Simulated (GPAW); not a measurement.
Cs2AgBiBr6:

```
Bi Cs Ag Br
1.0
     0.00000    5.61610    5.61610
     5.61610    0.00000    5.61610
     5.61610    5.61610    0.00000
Bi Cs Ag Br
1 2 1 6
Direct
  0.00000 0.00000 0.00000
  0.75000 0.75000 0.75000
  0.25000 0.25000 0.25000
  0.50000 0.50000 0.50000
  0.74945 0.74945 0.25055
  0.25055 0.25055 0.74945
  0.74945 0.25055 0.25055
  0.74945 0.25055 0.74945
  0.25055 0.74945 0.74945
  0.25055 0.74945 0.25055
```

| Item | Value |
| --- | --- |
| Program | GPAW 26.7.0 |
| Task | relaxation of cell and atoms |
| Functional | PBEsol |
| Potentials or basis | PAW data sets generated in the run's folder for this functional |
| Cutoff | 600 eV |
| Basis | pw |
| k mesh | 3 × 3 × 3 |
| Occupations | fermi-dirac, width 0.05 eV |
| Spin | no spin polarisation |

At the start: pressure 0.0 GPa; volume 35.43 Å³/atom.

Task: How do energy, volume and symmetry change on relaxing?

Result: Over 8 steps the energy falls by 3.1 meV/atom and the volume is 35.08 Å³/atom (-1.0 %); space group Fm-3m (No. 225, to 0.05 Å).

Step by step:
```
step  energy change (eV)  largest force (eV/Å)  pressure (GPa)  volume (Å³)
   1              0.0000                0.2897            0.02       354.27
   2             -0.0067                0.2523           -0.02       354.28
   3             -0.0283                0.0062           -0.24       354.23
   4             -0.0285                0.0004           -0.24       354.14
   5             -0.0291                0.0224           -0.21       353.49
   6             -0.0298                0.0329           -0.15       352.50
   7             -0.0305                0.0253           -0.05       351.24
   8             -0.0307                0.0080            0.00       350.79
```

Final structure:
```
Bi Cs Ag Br
1.0
     0.00000    5.59764    5.59764
     5.59764    0.00000    5.59764
     5.59764    5.59764    0.00000
Bi Cs Ag Br
1 2 1 6
Direct
  0.00000 0.00000 0.00000
  0.75000 0.75000 0.75000
  0.25000 0.25000 0.25000
  0.50000 0.50000 0.50000
  0.74620 0.74620 0.25380
  0.25380 0.25380 0.74620
  0.74620 0.25380 0.25380
  0.74620 0.25380 0.74620
  0.25380 0.74620 0.74620
  0.25380 0.74620 0.25380
```

Caveat: the real-space grid changes only in steps as the cell moves.

Time and hardware: the PBEsol cell relaxation behind this (10 atoms in its input) needed 12 min of wall time on one thread of Arm Neoverse V1. The host was shared with other jobs.
